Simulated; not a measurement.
# Ce2ThO6 (P-3m1): an atom of O hops into a vacancy, part 3 of 4

One O atom is taken out of a 2×1×1 supercell of Ce2ThO6 (P-3m1). How high is the barrier for its neighbour O7, 2.74 Å away, to move into the hole?

DFT PBE, scalar-relativistic, plane waves, PAW. Earlier steps stand in the parts before.

## Step 6: The output, continued: one O removed and a neighbour moved into its place, atoms relaxed

Output, continued:

```text
SCF iter   3: F=—  HF=-59044.832929 eV  |F-HF|=—  |Δ(HF+E_count)|=   1.42e-1  Δρ=7.36e-3  dr2=1.32e-1  ethr=7.96e-4  ⟨swp⟩=2.6  Hψ=2419  notcnv=0  defer=196
SCF iter   4: F=—  HF=-59044.831181 eV  |F-HF|=—  |Δ(HF+E_count)|=   1.75e-3  Δρ=1.71e-2  dr2=1.07e0  ethr=9.56e-5  ⟨swp⟩=2.9  Hψ=3806  notcnv=0  defer=176  recentre
SCF iter   5: F=—  HF=-59044.817599 eV  |F-HF|=—  |Δ(HF+E_count)|=   1.36e-2  Δρ=4.19e-3  dr2=4.46e-2  ethr=9.56e-5  ⟨swp⟩=2.3  Hψ=2089  notcnv=0  defer=176
SCF iter   6: F=—  HF=-59044.812624 eV  |F-HF|=—  |Δ(HF+E_count)|=   4.97e-3  Δρ=2.73e-3  dr2=3.88e-2  ethr=3.23e-5  ⟨swp⟩=1.3  Hψ=1886  notcnv=0  defer=176
SCF iter   7: F=—  HF=-59044.812733 eV  |F-HF|=—  |Δ(HF+E_count)|=   1.09e-4  Δρ=1.16e-3  dr2=4.33e-3  ethr=2.81e-5  ⟨swp⟩=1.0  Hψ=1732  notcnv=0  defer=176
SCF iter   8: F=—  HF=-59044.812724 eV  |F-HF|=—  |Δ(HF+E_count)|=   8.71e-6  Δρ=1.15e-3  dr2=4.68e-3  ethr=3.13e-6  ⟨swp⟩=1.2  Hψ=1844  notcnv=0  defer=176
SCF iter   9: F=—  HF=-59044.812672 eV  |F-HF|=—  |Δ(HF+E_count)|=   5.26e-5  Δρ=8.69e-4  dr2=2.97e-3  ethr=3.13e-6  ⟨swp⟩=1.1  Hψ=1716  notcnv=0  defer=176
SCF iter  10: F=—  HF=-59044.812643 eV  |F-HF|=—  |Δ(HF+E_count)|=   2.84e-5  Δρ=4.26e-4  dr2=6.94e-4  ethr=2.15e-6  ⟨swp⟩=1.2  Hψ=1743  notcnv=0  defer=176
SCF iter  11: F=—  HF=-59044.812636 eV  |F-HF|=—  |Δ(HF+E_count)|=   7.23e-6  Δρ=1.06e-4  dr2=4.78e-5  ethr=7.25e-8  ⟨swp⟩=12.8  Hψ=8676  notcnv=0
SCF iter  12: F=-59044.812615 eV  HF=-59044.812636 eV  |F-HF|=2.12e-5  |Δ(HF+E_count)|=   3.08e-7  Δρ=7.09e-5  dr2=2.16e-5  ethr=3.46e-8  ⟨swp⟩=4.1  Hψ=5964  notcnv=0
SCF 3 converged in 12 iterations: F = -59044.812615 eV  dr2 = 2.16e-5
relax step   3: F+E_penalty+E_count = -59044.81261505 eV  Δ(F+E_penalty+E_count) = -2.422e-1 eV  max|allowed force component| = 4.607e-1 eV/Å  Δτ_max = 0.0653 Å  (12 SCF iters, dr2 threshold 1.00e-4 eV, accepted)
[... 12 lines left out ...]
relax step   4: F+E_penalty+E_count = -59044.84485040 eV  Δ(F+E_penalty+E_count) = -3.224e-2 eV  max|allowed force component| = 1.835e-1 eV/Å  Δτ_max = 0.0315 Å  (10 SCF iters, dr2 threshold 2.29e-5 eV, accepted)
[... 16 lines left out ...]
relax step   5: F+E_penalty+E_count = -59044.85371390 eV  Δ(F+E_penalty+E_count) = -8.863e-3 eV  max|allowed force component| = 1.531e-1 eV/Å  Δτ_max = 0.0745 Å  (13 SCF iters, dr2 threshold 3.63e-6 eV, accepted)
[... 13 lines left out ...]
relax step   6: F+E_penalty+E_count = -59044.86130446 eV  Δ(F+E_penalty+E_count) = -7.591e-3 eV  max|allowed force component| = 6.969e-2 eV/Å  Δτ_max = 0.0286 Å  (11 SCF iters, dr2 threshold 3.72e-6 eV, accepted)
[... 13 lines left out ...]
relax step   7: F+E_penalty+E_count = -59044.86167059 eV  Δ(F+E_penalty+E_count) = -3.661e-4 eV  max|allowed force component| = 1.767e-2 eV/Å  Δτ_max = 0.0072 Å  (11 SCF iters, dr2 threshold 1.01e-6 eV, accepted)
iter 1 solved again at ethr=2.49e-10 eV; its pass at ethr=3.10e-3 eV (dr2=3.43e-7 eV) is discarded
SCF iter   1: F=—  HF=-59044.861647 eV  |F-HF|=—  |Δ(HF+E_count)|=         —  Δρ=1.14e-5  dr2=3.43e-7  ethr=2.49e-10  ⟨swp⟩=2.0  Hψ=4533  notcnv=0
preconditioner: auto → LDOS  [metal: Δε(μ)=0.019 eV  Ē_g=11.392 eV  σ=0.050 eV  W_gap=0.21  n_scr=64 (ndim 8)  ℏωp=26.3 eV  f_vac=0.035  D(μ)=38.91/eV (n_scr^D=628)  β→1.0]
SCF iter   2: F=—  HF=-59044.861671 eV  |F-HF|=—  |Δ(HF+E_count)|=   2.39e-5  Δρ=1.33e-5  dr2=3.26e-7  ethr=2.48e-10  ⟨swp⟩=3.0  Hψ=3036  notcnv=0
SCF iter   3: F=—  HF=-59044.861671 eV  |F-HF|=—  |Δ(HF+E_count)|=   5.25e-8  Δρ=1.76e-5  dr2=5.89e-7  ethr=2.36e-10  ⟨swp⟩=2.0  Hψ=2910  notcnv=0
SCF iter   4: F=-59044.861671 eV  HF=-59044.861671 eV  |F-HF|=9.74e-8  |Δ(HF+E_count)|=   6.16e-8  Δρ=6.44e-6  dr2=9.88e-8  ethr=7.25e-11  ⟨swp⟩=3.1  Hψ=5380  notcnv=0
SCF 8 converged in 4 iterations: F = -59044.861671 eV  dr2 = 9.88e-8
relax step   8: F+E_penalty+E_count = -59044.86167079 eV  Δ(F+E_penalty+E_count) = -1.951e-7 eV  max|allowed force component| = 1.774e-2 eV/Å  Δτ_max = 0.0000 Å  (4 SCF iters, accepted)
SCF converged after 4 iterations
Free energy (F): -59044.861671 eV
Harris-Foulkes:  -59044.861671 eV  (|F-HF|=9.74e-8)
Internal energy: -59044.813025 eV  (E = F + TS)
E sigma→0 (E₀):  -59044.837348 eV
Entropy (-TS):   -0.048646 eV (-2.862 meV/atom)
Fermi energy:    13.364511 eV
--- Per-component energies (eV) ---
  E_band       = 100.600798
  E_kinetic    = 3918.927305
  E_local      = -5822.682001  (includes V_loc(G=0)·N_el)
  E_nonlocal   = 627.070447
  E_hartree    = 2060.637935
  E_xc         = -2512.174542
  E_vxc        = -2419.534576  (∫ρ·V_xc dr)
  E_paw        = -47729.428551  (= ΣΔE_a)
  E_vpaw       = -324.483417  (= ΣTr[D̂ρ^β])
  E_aug_tail   = 0.026642  (compensation charges beyond the density's cutoff)
  E_ewald      = -9587.190260
  E_smearing   = -0.048646  (= −TS)
  E_closure    = 0.000000  (closes the sum)
  Σ components = -59044.861671   (vs F -59044.861671, Δ=0.00e0)
--- Forces (eV/Å), atoms counted from 1 ---
  atom   1  Ce     0.00145043     0.00083741    -0.00359366
  atom   2  Ce     0.00328945     0.00189916     0.00214331
  atom   3  O     -0.00587444    -0.00339161     0.00118532
  atom   4  O     -0.00046261    -0.00026709     0.01774400
  atom   5  O     -0.00185899    -0.00107329    -0.00508098
  atom   6  O     -0.00098556    -0.00056901    -0.00151447
  atom   7  O     -0.00218093    -0.00125916    -0.00387158
  atom   8  Th    -0.01618867    -0.00934653    -0.00677283
  atom   9  Ce    -0.00186707    -0.00107795    -0.00892308
  atom  10  Ce    -0.00283693    -0.00163790     0.01641921
  atom  11  O     -0.00001295    -0.00000748     0.00267991
  atom  12  O     -0.00028933    -0.00016704    -0.01046360
  atom  13  O     -0.00562406    -0.00324705    -0.00851276
  atom  14  O      0.00974123     0.00562410     0.00685051
  atom  15  O      0.00698606     0.00403340     0.00116730
  atom  16  O      0.00476069     0.00274858     0.00831720
  atom  17  Th     0.01196030     0.00690528    -0.00778018
  max |Σ_I F_I| component: 6.63e-6 eV/Å
--- Stress (GPa, compression-positive) ---
        3.509318       0.645329       0.204448
        0.645329       2.764156       0.118038
        0.204447       0.118038       3.777841
  P = ⅓ Tr σ = 3.3504 GPa (33.504 kbar)
--- Band table (eV; the first three rows and the last of 18) ---
  k-point 0: bands = ["-25.5444", "-25.4473", "-21.3802", "-21.2915", "-21.2163", "-21.1568", "-7.8510", "-7.4221", "-7.2039", "-7.1195", "-7.0164", "-6.2528", "-5.8870", "-5.5487", "-5.3714", "-5.1988", "-4.9356", "-4.2214", "-4.1454", "-4.0245", "-3.8957", "-3.8914", "-3.8263", "-3.8080", "-3.7090", "-3.6388", "-3.3628", "-3.3577", "-3.2981", "-2.8546", "-2.1826", "-1.8143", "-1.6700", "-1.4901", "-0.6281", "6.8853", "7.0058", "7.0076", "7.1634", "7.7226", "7.7978", "7.8995", "8.0324", "8.0743", "8.1234", "8.3641", "8.5647", "8.6120", "8.7580", "8.8031", "9.1749", "9.3948", "9.5688", "9.5715", "9.6784", "9.7278", "9.7648", "9.8165", "9.8645", "9.9610", "9.9767", "10.0153", "10.0331", "10.1021", "10.1322", "10.1768", "10.3228", "10.3653", "13.2471", "13.3767", "13.4086", "13.4521", "13.4868", "13.4980", "13.5393", "13.5471", "13.5824", "13.5956", "13.6106", "13.6318", "13.6339", "13.6637", "13.7072", "13.7256", "13.7558", "13.7633", "13.7959", "13.8754", "13.8929", "13.9445", "13.9683", "13.9841", "14.0113", "14.0579", "14.1381", "14.2700", "15.3518", "15.6817", "16.1487", "16.2369", "16.4335", "16.5732", "16.5835", "16.6031", "16.7513"]
  k-point 1: bands = ["-25.5444", "-25.4473", "-21.3813", "-21.2904", "-21.2163", "-21.1567", "-7.7860", "-7.5238", "-7.3461", "-7.2552", "-6.4536", "-6.1929", "-6.0171", "-5.8376", "-5.3694", "-5.2114", "-4.9615", "-4.1907", "-4.0750", "-3.9214", "-3.9039", "-3.8185", "-3.8048", "-3.7916", "-3.6932", "-3.5475", "-3.3704", "-3.3617", "-3.2260", "-3.1200", "-2.5915", "-1.7570", "-1.4296", "-1.2790", "-0.7902", "7.0362", "7.0605", "7.1046", "7.5100", "7.5561", "7.6722", "7.7799", "7.9160", "7.9453", "8.0042", "8.0948", "8.1265", "9.0153", "9.1333", "9.1575", "9.1600", "9.2898", "9.4040", "9.5540", "9.6820", "9.7202", "9.8158", "9.8225", "9.8820", "9.9418", "9.9695", "9.9842", "10.0490", "10.0517", "10.1606", "10.1674", "10.2424", "10.3952", "13.2588", "13.3774", "13.4174", "13.4274", "13.4839", "13.4990", "13.5383", "13.5437", "13.5869", "13.6077", "13.6107", "13.6277", "13.6306", "13.6364", "13.7082", "13.7278", "13.7540", "13.7567", "13.7945", "13.8849", "13.8897", "13.9611", "13.9792", "13.9871", "14.0098", "14.0535", "14.1392", "14.2682", "15.5453", "15.7010", "16.2261", "16.2368", "16.4760", "16.5147", "16.5475", "16.6265", "16.6604"]
  k-point 2: bands = ["-25.5048", "-25.4435", "-21.3257", "-21.2590", "-21.2074", "-21.1459", "-7.5233", "-7.4315", "-7.3686", "-7.1160", "-6.8738", "-6.6349", "-6.5559", "-6.3685", "-6.2345", "-5.8943", "-5.5209", "-4.2117", "-4.0585", "-4.0149", "-3.9520", "-3.8774", "-3.7810", "-3.6127", "-3.5472", "-3.1720", "-2.7892", "-2.6917", "-2.4989", "-2.4441", "-2.1587", "-1.9629", "-1.5360", "-1.3976", "-1.2937", "7.4676", "7.5317", "7.5669", "7.7377", "7.9285", "8.0332", "8.1719", "8.2232", "8.3418", "8.3984", "8.4354", "8.5436", "8.7204", "8.8816", "8.9476", "9.0112", "9.0307", "9.1588", "9.1887", "9.3508", "9.5005", "9.5661", "9.6888", "9.7275", "9.7878", "9.9597", "10.0725", "10.1740", "10.2139", "10.3178", "10.3814", "10.5378", "10.6627", "13.3459", "13.4120", "13.4261", "13.4676", "13.4824", "13.5023", "13.5235", "13.5491", "13.5637", "13.5712", "13.5831", "13.6091", "13.6594", "13.6678", "13.6861", "13.6997", "13.7197", "13.7436", "13.7598", "13.8180", "13.8485", "13.8632", "13.9053", "13.9380", "13.9867", "14.0137", "14.1525", "14.2589", "15.4632", "15.7890", "15.8888", "16.1523", "16.4076", "16.4751", "16.5593", "16.6523", "16.6912"]
  k-point 17: bands = ["-25.4738", "-25.4304", "-21.2708", "-21.2455", "-21.1847", "-21.1281", "-7.5076", "-7.4408", "-7.4171", "-7.2406", "-7.0527", "-7.0352", "-6.8080", "-6.7790", "-6.2375", "-6.2123", "-5.8902", "-4.2602", "-4.2366", "-4.2107", "-4.1086", "-4.0572", "-3.8462", "-3.7866", "-3.0275", "-2.8336", "-2.7571", "-2.3471", "-2.0967", "-2.0607", "-1.8845", "-1.6389", "-1.6323", "-1.5516", "-1.3315", "7.6082", "7.6277", "8.0185", "8.0349", "8.1480", "8.2778", "8.2799", "8.3800", "8.4379", "8.4655", "8.5207", "8.5665", "8.7274", "8.7374", "8.9761", "9.0620", "9.3608", "9.3838", "9.4128", "9.6325", "9.6749", "9.7541", "9.7882", "9.8138", "9.9672", "10.0156", "10.0270", "10.1034", "10.1090", "10.1720", "10.4610", "10.4623", "10.5108", "13.3557", "13.3931", "13.4186", "13.4340", "13.4411", "13.4780", "13.5023", "13.5336", "13.5513", "13.5527", "13.5806", "13.6060", "13.6558", "13.6692", "13.6820", "13.7032", "13.7194", "13.7395", "13.7449", "13.7681", "13.8178", "13.8565", "13.8623", "13.9382", "13.9699", "14.0400", "14.1990", "14.2949", "15.4878", "15.7312", "15.8221", "15.9083", "15.9497", "16.4328", "16.4887", "16.5798", "16.6739"]
--- Relaxed structure (8 steps of the walk, 8 accepted, 0 SCFs on fresh bases) ---
  F+E_penalty+E_count = -59044.86167079 eV   max|allowed force component| = 1.774e-2 eV/Å
  atoms:
    - { symbol: Ce, position: [0.16511482491954707, 0.6651148249195471, 0.676067052234154] }
    - { symbol: Ce, position: [0.34379521750113545, 0.34379521750113545, 0.32870077275831505] }
    - { symbol: O, position: [0.016985968289557778, 0.016985968289557778, 0.26930606073988816] }
    - { symbol: O, position: [0.16670680782589975, 0.6667068078258996, 0.9182603736312631] }
    - { symbol: O, position: [0.3364780038620368, 0.33647800386203675, 0.07997116988869207] }
    - { symbol: O, position: [-0.0016742441149665225, -0.001674244114966523, 0.7564327973475965] }
    - { symbol: O, position: [0.30289541342403853, 0.3028954134240385, 0.5622603464488425] }
    - { symbol: Th, position: [0.0006717989488855029, 0.0006717989488855031, 0.004565760970026511] }
    - { symbol: Ce, position: [0.6747728751689753, 0.6747728751689753, 0.6620644854365193] }
    - { symbol: Ce, position: [0.8166074050152974, 0.3166074050152974, 0.33599192795236993] }
    - { symbol: O, position: [0.48348594506402387, -0.016514054935976078, 0.2572756573478647] }
    - { symbol: O, position: [0.66857400166264, 0.66857400166264, 0.916156850518983] }
    - { symbol: O, position: [0.8585174514337177, 0.3585174514337177, 0.5717532788210783] }
    - { symbol: O, position: [0.831102483471986, 0.33110248347198595, 0.09044346582025928] }
    - { symbol: O, position: [0.5039782617221608, 0.003978261722160783, 0.7416012736009563] }
    - { symbol: O, position: [0.6637337640311652, 0.6637337640311652, 0.41583546150575] }
    - { symbol: Th, position: [0.5015873550738985, 0.0015873550738985847, -0.005192364422557461] }
```

Wall time 1.8 min (8 threads of Arm Neoverse V1, shared host); peak memory 1.5 GiB.

Relaxation path:

```csv
step,energy from step 1 (eV/cell),largest force component (eV/Å)
1,0.0000,1.9511
2,-0.4585,1.4039
3,-0.7007,0.4607
4,-0.7329,0.1835
5,-0.7418,0.1531
6,-0.7494,0.0697
7,-0.7497,0.0177
8,-0.7497,0.0177
```

Step 1 is the start. Step 8 solves the same geometry again.

The atom that moved most is O7, by 0.28 Å.

## Step 7: The band

crystal.atoms is the relaxed first end and neb.final_atoms the relaxed second end.

The input, input.yaml:

```yaml
crystal:
  lattice:
    - [7.814767688, 0.0, 0.0]
    - [-1.953691922, 3.3838936712, 0.0]
    - [0.0, 0.0, 9.533352664]
  atoms:
    - { symbol: Ce, position: [0.1562079988, 0.6562079988, 0.6712988826] }
    - { symbol: Ce, position: [0.334882704, 0.334882704, 0.3239316751] }
    - { symbol: O, position: [-0.0039817997, -0.0039817997, 0.258400488] }
    - { symbol: O, position: [0.1635181915, 0.6635181915, 0.9200264708] }
    - { symbol: O, position: [0.3332928382, 0.3332928382, 0.0817383034] }
    - { symbol: O, position: [0.0165164734, 0.0165164734, 0.7427236436] }
    - { symbol: O, position: [0.1971018816, 0.6971018816, 0.4377377046] }
    - { symbol: Th, position: [-0.0015919755, -0.0015919755, 0.0051891869] }
    - { symbol: Ce, position: [0.6833953106, 0.6833953106, 0.6640082902] }
    - { symbol: Ce, position: [0.8252256915, 0.3252256915, 0.3379374075] }
    - { symbol: O, position: [0.5016744262, 0.0016744262, 0.243567481] }
    - { symbol: O, position: [0.668905304, 0.668905304, 0.9095573757] }
    - { symbol: O, position: [0.8362678687, 0.3362678687, 0.5841651719] }
    - { symbol: O, position: [0.8314236537, 0.3314236537, 0.0838441615] }
    - { symbol: O, position: [0.4830169731, -0.0169830269, 0.7306972287] }
    - { symbol: O, position: [0.641480343, 0.641480343, 0.4282462791] }
    - { symbol: Th, position: [0.4993307839, -0.0006692161, -0.0045641211] }
basis:
  ecutwfc: 420
  ecutrho_ratio: 4
kpoints:
  mp_grid: { grid: [4, 4, 2] }
hamiltonian:
  xc: pbe
scf:
  occupations: { method: gaussian, width: 0.05 }
output:
  forces: true
  stress: false
  eigenvalues: true
neb:
  images: 5
  climbing: immediate
  f_tol: 0.08
  max_iterations: 30
  order_check: false
  final_atoms:
    - { symbol: Ce, position: [0.16131025, 0.66131025, 0.67366292] }
    - { symbol: Ce, position: [0.33999065, 0.33999065, 0.32629664] }
    - { symbol: O, position: [0.0131814, 0.0131814, 0.26690193] }
    - { symbol: O, position: [0.16290224, 0.66290224, 0.91585624] }
    - { symbol: O, position: [0.33267343, 0.33267343, 0.07756704] }
    - { symbol: O, position: [-0.00547882, -0.00547882, 0.75402867] }
    - { symbol: O, position: [0.29909084, 0.29909084, 0.55985622] }
    - { symbol: Th, position: [-0.00313277, -0.00313277, 0.00216163] }
    - { symbol: Ce, position: [0.6709683, 0.6709683, 0.65966035] }
    - { symbol: Ce, position: [0.81280283, 0.31280283, 0.3335878] }
    - { symbol: O, position: [0.47968137, -0.02031863, 0.25487153] }
    - { symbol: O, position: [0.66476943, 0.66476943, 0.91375272] }
    - { symbol: O, position: [0.85471288, 0.35471288, 0.56934915] }
    - { symbol: O, position: [0.82729791, 0.32729791, 0.08803933] }
    - { symbol: O, position: [0.50017369, 0.00017369, 0.73919714] }
    - { symbol: O, position: [0.65992919, 0.65992919, 0.41343133] }
    - { symbol: Th, position: [0.49778278, -0.00221722, -0.0075965] }
```

Launch:

```console
$ dft run input.yaml --threads 8 --pin off --max-ram 12288MiB --backend cpu --events-out ev --progress --plain --runs-dir out
```

Standard output (excerpt; [...] marks lines left out):

```text
Warning: neb: disabling space-group detection — the band's intermediate images generally break the endpoint symmetry, so no spatial operation reduces the k-mesh or symmetrises the density, except that a semilocal band can use its path's symmetry ahead of convergence; time reversal is [...]
Warning: RAYON_NUM_THREADS=8 ignored (pool sized by the plan → 8); use --threads N
band count auto-derived: 105 (N_el = 138.0; filled up to band 69; 86 by the electrons, moments and atoms)
[...]
[... 2 set-up lines as earlier in the session ...]
[...]
Symmetry: 1 space group operations
k-points: 20 of 32 (time reversal used)
[...]
SCF iter   1: F=—  HF=-59044.991240 eV  |F-HF|=—  |Δ(HF+E_count)|=         —  Δρ=3.65e-2  dr2=5.99e0  ethr=1.77e-3  ⟨swp⟩=5.5  Hψ=8639  notcnv=0  defer=22
[...]
NEB image 6
[...]
NEB end point (image 0): max|allowed force component| = 1.775e-2 eV/Å (the criterion of neb.relax_end_points is 1.600e-2)
NEB end point (image 6): max|allowed force component| = 1.775e-2 eV/Å (the criterion of neb.relax_end_points is 1.600e-2)
NEB image 1
[...]
NEB image 2
[...]
SCF iter   8: F=—  HF=-59044.138261 eV  |F-HF|=—  |Δ(HF+E_count)|=   7.33e-4  Δρ=2.36e-3  dr2=2.33e-2  ethr=2.70e-5  ⟨swp⟩=1.1  Hψ=1888  notcnv=0  defer=213
```

## Step 8: More of the same log: hop of O into the vacancy

Output, continued (excerpt; [...] marks lines left out):

```text
SCF iter   9: F=—  HF=-59044.137978 eV  |F-HF|=—  |Δ(HF+E_count)|=   2.82e-4  Δρ=1.70e-3  dr2=1.20e-2  ethr=1.69e-5  ⟨swp⟩=1.0  Hψ=1887  notcnv=0  defer=213
[...]
NEB image 3
[...]
NEB image 4
[...]
NEB image 5
[...]
SCF iter  18: F=-59044.629192 eV  HF=-59044.629192 eV  |F-HF|=2.07e-8  |Δ(HF+E_count)|=   1.03e-9  Δρ=2.86e-6  dr2=2.25e-8  ethr=7.25e-11  ⟨swp⟩=2.1  Hψ=5354  notcnv=0
[...]
    - { symbol: O, position: [0.8421426693187397, 0.35443674453926577, 0.5781560518066539] }
    - { symbol: O, position: [0.8270499089955721, 0.3233162770194249, 0.08730949386046041] }
    - { symbol: O, position: [0.4871787815427015, 0.007897095124610393, 0.7369500839566487] }
    - { symbol: O, position: [0.6540535627051918, 0.6417588461686161, 0.4194393775770657] }
    - { symbol: Th, position: [0.49995300068616927, 0.0005266706818692001, -0.00968928132852629] }
```

Run time: 9.7 min. Hardware: 8 threads of Arm Neoverse V1, shared host; peak memory 3.3 GiB.

(Part 3 of 4 ends here.)
